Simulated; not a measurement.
# Cu3O2 (I4/mmm): further runs

The runs below take Cu3O2 through band structure, with PBEsol.

Program: an electronic-structure code. These are calculated values, not measurements. Logs are shortened: lines on timing, memory, paths and dates and some standing lists are left out, and cuts for length are marked.

### 1 The crystal as given

It takes space group I4/mmm (No. 139, tetragonal). The conventional cell has a = 4.046 Å, b = 4.046 Å, c = 7.053 Å, α = 90.00°, β = 90.00°, γ = 90.00°. Around Cu (site symmetry 4/mmm) lie 4 O at 2.02 Å. Cu (site symmetry -4m2) has 2 O at 1.76 Å as nearest neighbours. Around O (site symmetry mmm) lie 4 Cu at 1.76 to 2.02 Å.

The cell comes from a database or a generator and needn't be the stable form of this composition.

### 2 Band structure, PBEsol, 11.55 Å³/atom

The input, input.yaml:

```yaml
crystal:
  lattice:
    - [-2.022982, 2.022982, 3.52667232]
    - [2.022982, -2.022982, 3.52667232]
    - [2.022982, 2.022982, -3.52667232]
  atoms:
    - { symbol: Cu, position: [0.0, 0.0, 0.0] }
    - { symbol: Cu, position: [0.75, 0.25, 0.5] }
    - { symbol: Cu, position: [0.25, 0.75, 0.5] }
    - { symbol: O, position: [0.5, 0.0, 0.5] }
    - { symbol: O, position: [0.0, 0.5, 0.5] }
hamiltonian:
  xc: pbesol
  pseudopotentials: { kind: paw }
kpoints:
  mp_grid: { grid: [8, 8, 8] }
  band_path:
    path:
      - [[0.0, 0.0, 0.0], [0.0, 0.0, 0.5], [-0.1645219404, 0.1645219404, 0.5], [-0.3322609702, 0.3322609702, 0.3322609702], [0.0, 0.0, 0.0], [0.5, 0.5, -0.5], [0.3322609702, 0.6677390298, -0.3322609702], [0.0, 0.5, 0.0], [0.25, 0.25, 0.25], [0.5, 0.5, -0.1645219404], [0.5, 0.5, -0.5]]
      - [[0.0, 0.0, 0.5], [0.25, 0.25, 0.25]]
    npoints: 14
scf:
  occupations: { method: fermi_dirac, width: 0.05 }
  n_extra_bands: 12
output:
  forces: true
  stress: true
  eigenvalues: true
  fatbands: true
```

Potentials or basis: built-in PAW.

On the command line:

```bash
$ dft run input.yaml --threads 2 --pin off --max-ram 5632MiB --backend cpu --events-out ev --progress --plain --runs-dir out
```

What it wrote:

```text
Warning: RAYON_NUM_THREADS=2 ignored (pool sized by the plan → 2); use --threads N
scf.n_extra_bands = 12 over 35 filled bands (N_el = 69.0): the run solves 47 bands
Engine: dft, x86_64-unknown-linux-gnu
Pseudopotentials: kind: paw
Pseudopotential: Cu, paw, valence charge 19, recommended cutoff 420 eV (normal), Cu.paw
Pseudopotential: O, paw, valence charge 6, recommended cutoff 420 eV (normal), O.paw
Functional definition: PBEsol
  exchange = pbesol_x
  correlation = pbesol_c
Crystal: 5 atoms, lattice volume = 57.731 Å³
Basis set: ecut = 420 eV, 1159 PW (Γ), exchange–correlation on 64×64×64 points (8 copies of the dense FFT grid, shifted against one another)
Bands: 47, of which v1, the nominal top of the filled ones, is band 35 counted from 1 (34 counted from 0)
Symmetry: 16 space group operations
Space group: I4/mmm (ITA 139), of the structure as read, at distance tolerance 3.9e-5 Å
k-points: 59 of 512
Non-local potential: Cu, projectors of the file, l = 0: 3, l = 1: 2, l = 2: 3, l = 3: 1
Non-local potential: O, projectors of the file, l = 0: 2, l = 1: 2, l = 2: 1
PAW form: soft (Blöchl's): semilocal exchange-correlation on the pseudo side does not see the compensation charge
PAW frozen core: Cu, regenerated for the run's functional, and the local potential with it (the file was generated under x = pbe(κ = 0.804, μ = 0.2195149727645171), c = pbe(β = 0.06672455060314922))
PAW frozen core: O, regenerated for the run's functional, and the local potential with it (the file was generated under x = pbe(κ = 0.804, μ = 0.2195149727645171), c = pbe(β = 0.06672455060314922))
PAW one-centre angular grid: Cu, 590 points (default); XC on 64 Gauss nodes
PAW one-centre angular grid: O, 110 points (default); XC on 64 Gauss nodes
Initial density: superposition of atomic densities (neutral atoms: chi_scale 0, normalization atom), corrected by the library's trained network
Initial wavefunctions: pseudopotential atomic-orbital guess
Functional: x = pbesol(κ = 0.804, μ = 0.12345679012345678), c = pbesol(β = 0.046)
SCF iter   1: F=—  HF=-20884.478686 eV  |F-HF|=—  |Δ(HF+E_count)|=         —  Δρ=2.05e-2  dr2=1.49e-1  ethr=1.77e-3  ⟨swp⟩=5.8  Hψ=10986  notcnv=0  defer=29
preconditioner: auto → LDOS  [metal: Δε(μ)=0.017 eV  Ē_g=14.412 eV  σ=0.050 eV  W_gap=0.08  n_scr=14 (ndim 8)  ℏωp=32.8 eV  f_vac=0.086  D(μ)=2.56/eV (n_scr^D=22)  β→1.0]
SCF iter   2: F=—  HF=-20884.605317 eV  |F-HF|=—  |Δ(HF+E_count)|=   1.27e-1  Δρ=4.01e-2  dr2=5.29e-1  ethr=2.16e-4  ⟨swp⟩=3.0  Hψ=5876  notcnv=0  defer=368  recentre
SCF iter   3: F=—  HF=-20884.446156 eV  |F-HF|=—  |Δ(HF+E_count)|=   1.59e-1  Δρ=5.71e-3  dr2=1.24e-2  ethr=2.16e-4  ⟨swp⟩=2.9  Hψ=4896  notcnv=0  defer=368
SCF iter   4: F=—  HF=-20884.443996 eV  |F-HF|=—  |Δ(HF+E_count)|=   2.16e-3  Δρ=9.88e-4  dr2=4.59e-4  ethr=1.79e-5  ⟨swp⟩=2.9  Hψ=4487  notcnv=0  defer=366
SCF iter   5: F=—  HF=-20884.444013 eV  |F-HF|=—  |Δ(HF+E_count)|=   1.73e-5  Δρ=8.86e-4  dr2=3.38e-4  ethr=6.65e-7  ⟨swp⟩=1.9  Hψ=2724  notcnv=0  defer=366
SCF iter   6: F=—  HF=-20884.443976 eV  |F-HF|=—  |Δ(HF+E_count)|=   3.67e-5  Δρ=2.09e-4  dr2=1.94e-5  ethr=4.90e-7  ⟨swp⟩=1.1  Hψ=2403  notcnv=0  defer=366
SCF iter   7: F=—  HF=-20884.443987 eV  |F-HF|=—  |Δ(HF+E_count)|=   1.12e-5  Δρ=3.37e-5  dr2=3.58e-7  ethr=2.82e-8  ⟨swp⟩=2.0  Hψ=3023  notcnv=0  defer=366
SCF iter   8: F=-20884.443987 eV  HF=-20884.443987 eV  |F-HF|=4.63e-8  |Δ(HF+E_count)|=   5.25e-8  Δρ=1.06e-5  dr2=4.74e-8  ethr=1.45e-10  ⟨swp⟩=8.4  Hψ=12518  notcnv=0
SCF 1 converged in 8 iterations: F = -20884.443987 eV  dr2 = 4.74e-8
NSCF: frozen V_eff on 156 k-points
SCF converged after 8 iterations
Free energy (F): -20884.443987 eV
Harris-Foulkes:  -20884.443987 eV  (|F-HF|=4.63e-8)
Internal energy: -20884.423205 eV  (E = F + TS)
E sigma→0 (E₀):  -20884.433596 eV
Entropy (-TS):   -0.020783 eV (-4.157 meV/atom)
Fermi energy:    11.171558 eV
--- Per-component energies (eV) ---
  E_band       = -1361.267351
  E_kinetic    = 1244.195478
  E_local      = -15124.635153  (includes V_loc(G=0)·N_el)
  E_nonlocal   = 1278.956152
  E_hartree    = 6594.228284
  E_xc         = -408.815093
  E_vxc        = -527.984930  (∫ρ·V_xc dr)
  E_paw        = -5184.705467  (= ΣΔE_a)
  E_vpaw       = -1420.275905  (= ΣTr[D̂ρ^β])
  E_aug_tail   = 0.005642  (compensation charges beyond the density's cutoff)
  E_ewald      = -9284.342230
  E_core_change = 0.689182  (= ΣΔE_core)
  E_smearing   = -0.020783  (= −TS)
  E_closure    = -0.000000  (closes the sum)
  Σ components = -20884.443987   (vs F -20884.443987, Δ=0.00e0)
--- Forces (eV/Å), atoms counted from 1 ---
  atom   1  Cu     0.00000000     0.00000000     0.00000000
  atom   2  Cu     0.00000000     0.00000000     0.00000000
  atom   3  Cu     0.00000000     0.00000000     0.00000000
  atom   4  O      0.00000000     0.00000000     0.00000000
  atom   5  O      0.00000000     0.00000000     0.00000000
  max |Σ_I F_I| component: 1.89e-29 eV/Å
--- Stress (GPa, compression-positive) ---
       -1.504897      -0.000000       0.000000
       -0.000000      -1.504897      -0.000000
        0.000000      -0.000000      14.570891
  P = ⅓ Tr σ = 3.8537 GPa (38.537 kbar)
--- Band table (eV; the first three rows and the last of 59) ---
  k-point 0: bands = ["-100.9992", "-100.9240", "-100.9227", "-58.7199", "-58.7166", "-58.5457", "-58.5457", "-58.5142", "-58.3377", "-58.3377", "-58.3246", "-58.3246", "-8.4794", "-7.0917", "3.7303", "5.0235", "5.0235", "5.8220", "6.1894", "7.8693", "8.0292", "8.0292", "8.1136", "8.4384", "8.4384", "8.8638", "8.9203", "8.9689", "9.1138", "9.1138", "9.4555", "9.5469", "10.4499", "10.4499", "11.5914", "11.9450", "16.2760", "16.2760", "18.2015", "18.4252", "22.3552", "22.4270", "24.4516", "24.4516", "24.6881", "24.9677", "26.7746"]
  k-point 1: bands = ["-100.9992", "-100.9239", "-100.9227", "-58.7195", "-58.7171", "-58.5456", "-58.5453", "-58.5147", "-58.3376", "-58.3357", "-58.3267", "-58.3245", "-8.3994", "-7.1331", "3.6582", "4.7841", "5.0932", "5.8315", "6.2516", "7.4918", "8.0273", "8.0726", "8.0808", "8.1962", "8.3168", "8.9587", "9.0255", "9.0994", "9.1142", "9.2060", "9.4784", "9.7813", "10.4978", "10.5732", "11.3797", "12.1733", "15.0215", "16.9013", "18.5803", "19.8271", "22.1883", "22.7967", "22.7997", "24.0530", "24.8994", "26.0096", "26.5169"]
  k-point 2: bands = ["-100.9991", "-100.9237", "-100.9230", "-58.7186", "-58.7182", "-58.5455", "-58.5443", "-58.5158", "-58.3374", "-58.3318", "-58.3308", "-58.3243", "-8.1974", "-7.2305", "3.4846", "4.2258", "5.1871", "5.8593", "5.9578", "7.3136", "7.8991", "7.9465", "8.1522", "8.3567", "8.4096", "8.8491", "9.0559", "9.0609", "9.1255", "9.3523", "9.4164", "10.2992", "10.6080", "11.1029", "11.1315", "12.7334", "13.3898", "18.1313", "19.1021", "20.0460", "21.3923", "22.6466", "23.3329", "24.3955", "25.6307", "26.8283", "26.8407"]
  k-point 58: bands = ["-100.9990", "-100.9242", "-100.9225", "-58.7188", "-58.7161", "-58.5461", "-58.5461", "-58.5158", "-58.3368", "-58.3368", "-58.3249", "-58.3249", "-7.9421", "-7.6008", "2.7786", "5.6155", "5.6155", "6.7967", "6.9133", "7.1914", "7.1914", "7.5094", "7.6723", "7.6723", "8.2336", "8.6190", "8.8151", "9.1572", "9.2724", "9.3334", "9.3334", "9.5436", "9.8949", "10.9311", "10.9311", "14.3674", "16.3246", "17.5145", "17.5145", "18.2961", "21.1094", "24.6487", "24.6487", "25.5824", "26.3978", "27.4756", "27.4756"]
```

Run time: 8 s. Hardware: 2 threads of Intel Xeon Platinum 8488C (Sapphire Rapids), shared host; peak memory 0.52 GiB.

Results:

| Item | Value |
| --- | --- |
| Free energy | -20884.4440 eV |
| Pressure | 3.9 GPa |
| Band gap on the k mesh | none (metal or under the smearing width) |

Caveat: the pressure holds a Pulay correction of +0.5 GPa for the finite cutoff; an odd number of electrons without spin polarisation forces a metal; a magnetic or distorted state may lie lower; the run has no spin polarisation; semilocal functionals often make such compounds metallic where correlation or magnetic order opens a gap, which also shifts bond lengths; the PAW data sets come from PBE, with cores solved anew for the run's functional, which leaves a small shift of forces and pressure.

### 3 Band structure, PBEsol, 11.79 Å³/atom

The input, input.yaml:

```yaml
crystal:
  lattice:
    - [-2.022982, 2.022982, 3.60014466]
    - [2.022982, -2.022982, 3.60014466]
    - [2.022982, 2.022982, -3.60014466]
  atoms:
    - { symbol: Cu, position: [0.0, 0.0, 0.0] }
    - { symbol: Cu, position: [0.75, 0.25, 0.5] }
    - { symbol: Cu, position: [0.25, 0.75, 0.5] }
    - { symbol: O, position: [0.5, 0.0, 0.5] }
    - { symbol: O, position: [0.0, 0.5, 0.5] }
hamiltonian:
  xc: pbesol
  pseudopotentials: { kind: paw }
kpoints:
  mp_grid: { grid: [8, 8, 8] }
  band_path:
    path:
      - [[0.0, 0.0, 0.0], [0.5, -0.5, 0.0], [0.5, -0.5, 0.1578752814], [0.3289376407, -0.3289376407, 0.3289376407], [0.0, 0.0, 0.0], [0.5, 0.5, -0.5], [0.6710623593, 0.3289376407, -0.3289376407], [0.5, 0.0, 0.0], [0.75, -0.25, -0.25], [0.8421247186, 0.1578752814, -0.5], [0.5, 0.5, -0.5]]
      - [[0.5, -0.5, 0.0], [0.75, -0.25, -0.25]]
    npoints: 14
scf:
  occupations: { method: fermi_dirac, width: 0.05 }
  n_extra_bands: 12
output:
  forces: true
  stress: true
  eigenvalues: true
  fatbands: false
  write_density: true
  write_potential: true
  elf: true
  volumetric_format: npy
```

Potentials or basis: built-in PAW.

On the command line:

```bash
$ dft run input.yaml --threads 2 --pin off --max-ram 5632MiB --backend cpu --events-out ev --progress --plain --runs-dir out
```

It took 6.8 s on 2 threads of Intel Xeon Platinum 8488C (Sapphire Rapids), shared host; peak memory 0.58 GiB.

Results (log left out):

- Free energy: -20884.5022 eV
- Pressure: -1.7 GPa
- Band gap on the k mesh: none (metal or under the smearing width)

Caveat: the pressure holds a Pulay correction of +0.5 GPa for the finite cutoff; an odd number of electrons without spin polarisation forces a metal; a magnetic or distorted state may lie lower; the run has no spin polarisation; semilocal functionals often make such compounds metallic where correlation or magnetic order opens a gap, which also shifts bond lengths; the PAW data sets come from PBE, with cores solved anew for the run's functional, which leaves a small shift of forces and pressure.
